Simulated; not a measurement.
## Molecular dynamics of NaMo$_{2}$P$_{4}$O$_{14}$

input.yaml

```yaml
accuracy: low
crystal:
  lattice:
    - [5.076344, 0.0, 0.0]
    - [-2.089841, 6.976985, 0.0]
    - [-0.372913, -0.362332, 8.594614]
  atoms:
    - { symbol: Na, position: [0.595457, 0.990447, 0.026433] }
    - { symbol: Mo, position: [0.499689, 0.00065, 0.501136] }
    - { symbol: Mo, position: [0.000229, 0.500548, 0.99957] }
    - { symbol: P, position: [0.476863, 0.368535, 0.242929] }
    - { symbol: P, position: [0.522742, 0.630906, 0.756678] }
    - { symbol: P, position: [0.880397, 0.757124, 0.305795] }
    - { symbol: P, position: [0.120089, 0.241999, 0.694817] }
    - { symbol: O, position: [0.69045, 0.895374, 0.318292] }
    - { symbol: O, position: [0.309611, 0.104744, 0.680268] }
    - { symbol: O, position: [0.875148, 0.192215, 0.568465] }
    - { symbol: O, position: [0.125015, 0.807696, 0.431601] }
    - { symbol: O, position: [0.228686, 0.442604, 0.200875] }
    - { symbol: O, position: [0.771325, 0.557563, 0.799024] }
    - { symbol: O, position: [0.030671, 0.244965, 0.86533] }
    - { symbol: O, position: [0.967343, 0.755261, 0.13462] }
    - { symbol: O, position: [0.296974, 0.458179, 0.649803] }
    - { symbol: O, position: [0.702546, 0.541639, 0.35042] }
    - { symbol: O, position: [0.627057, 0.320292, 0.098413] }
    - { symbol: O, position: [0.3744, 0.679619, 0.90192] }
    - { symbol: O, position: [0.606657, 0.805024, 0.650649] }
    - { symbol: O, position: [0.393552, 0.194818, 0.349263] }
basis:
  ecutwfc: 420.0
kpoints:
  mp_grid: { grid: [2, 2, 1] }
hamiltonian:
  xc: pbe
scf:
  occupations: { method: fermi_dirac, width: 0.05 }
  lower_state_search: "off"
md:
  timestep: 1
  n_steps: 310
  ensemble: nve
  temperature: 1000.0
  initial_velocities: maxwell_boltzmann
  seed: 289706
```

Command:

```bash
$ dft run input.yaml --threads 1 --pin off --max-ram 3072MiB --backend cpu --events-out ev --progress --plain --runs-dir out
```

It starts from an unrelaxed structure (largest force component 1.18 eV/Å).

Output, in part (step lines):

```
md step     0: t =     0.00 fs  T =  1000.0 K  F+E_penalty+E_count = -22370.97252381 eV  E_kin = 2.585200 eV  conserved = -22368.38732384 eV  (19 SCF iters)
md step     1: t =     1.00 fs  T =  1000.2 K  F+E_penalty+E_count = -22370.97287094 eV  E_kin = 2.585626 eV  conserved = -22368.38724496 eV  (17 SCF iters)
md step     2: t =     2.00 fs  T =   989.0 K  F+E_penalty+E_count = -22370.94367270 eV  E_kin = 2.556644 eV  conserved = -22368.38702857 eV  (17 SCF iters)
md step     3: t =     3.00 fs  T =   967.6 K  F+E_penalty+E_count = -22370.88824329 eV  E_kin = 2.501539 eV  conserved = -22368.38670439 eV  (17 SCF iters)
md step     4: t =     4.00 fs  T =   938.2 K  F+E_penalty+E_count = -22370.81166775 eV  E_kin = 2.425363 eV  conserved = -22368.38630524 eV  (17 SCF iters)
md step     5: t =     5.00 fs  T =   903.0 K  F+E_penalty+E_count = -22370.72027757 eV  E_kin = 2.334413 eV  conserved = -22368.38586481 eV  (8 SCF iters)
md step     6: t =     6.00 fs  T =   864.8 K  F+E_penalty+E_count = -22370.62110461 eV  E_kin = 2.235688 eV  conserved = -22368.38541632 eV  (6 SCF iters)
md step     7: t =     7.00 fs  T =   826.4 K  F+E_penalty+E_count = -22370.52132521 eV  E_kin = 2.136331 eV  conserved = -22368.38499399 eV  (7 SCF iters)
[... lines left out ...]
md step   310: t =   310.00 fs  T =   511.2 K  F+E_penalty+E_count = -22369.70679656 eV  E_kin = 1.321669 eV  conserved = -22368.38512716 eV  (17 SCF iters)
```

The steps, from the saved trajectory:

```csv
time (fs),T (K),potential energy less start (eV),conserved less start (meV/atom)
0.0,1000,0.000,0.00
10.0,734,0.692,0.15
20.0,726,0.709,0.01
30.0,545,1.178,0.13
40.0,617,0.992,0.07
50.0,556,1.149,0.07
60.0,531,1.216,0.14
70.0,692,0.797,0.02
80.0,607,1.017,0.11
90.0,630,0.959,0.08
100.0,586,1.072,0.07
110.0,564,1.129,0.09
120.0,656,0.890,0.05
130.0,594,1.051,0.11
140.0,598,1.040,0.08
150.0,583,1.080,0.10
160.0,683,0.822,0.08
170.0,775,0.581,0.03
180.0,646,0.918,0.12
190.0,700,0.775,0.01
200.0,473,1.364,0.12
210.0,474,1.361,0.11
220.0,609,1.013,0.07
230.0,571,1.113,0.12
240.0,603,1.027,0.04
250.0,627,0.966,0.08
260.0,755,0.635,0.07
270.0,782,0.565,0.07
280.0,715,0.738,0.09
290.0,662,0.875,0.08
300.0,562,1.135,0.09
310.0,511,1.266,0.10
```

All steps were run. The conserved energy stayed within 0.2 meV per atom of its start (net change 0.1 meV per atom), so the integration is sound. A run of 0.31 ps of so small a system gives no equilibrium averages. Limits of this set-up: coarse k mesh, odd electron count without spin, low accuracy level.

Mean squared displacements from the first frame to the last, about the centre of mass: Na 1.40 Å², Mo 0.02 Å², P 0.05 Å², O 0.07 Å².

Last frame:

```xyz
21
Lattice="5.0763 0.0000 0.0000 -2.0898 6.9770 0.0000 -0.3729 -0.3623 8.5946" Properties=species:S:1:pos:R:3
Na -0.224 7.005 0.377
Mo 2.349 -0.150 4.330
Mo -1.256 3.108 8.647
P 1.718 2.405 1.990
P 1.098 4.119 6.595
P 2.731 5.250 2.310
P -0.118 1.418 6.130
O 1.587 6.221 2.542
O 1.017 0.424 5.864
O 3.795 1.084 5.213
O -1.227 5.649 3.387
O 0.279 2.936 1.522
O 2.403 3.467 7.133
O -0.433 1.438 7.663
O 3.296 5.220 0.879
O 0.253 2.927 5.853
O 2.368 3.741 2.735
O 2.494 2.042 0.679
O 0.000 4.400 7.625
O 1.274 5.322 5.700
O 1.504 1.302 2.989
```

Time of the run: 9 min on 1 thread of AMD EPYC 9B45 (Zen 5) (shared host), peak memory 0.71 GiB.
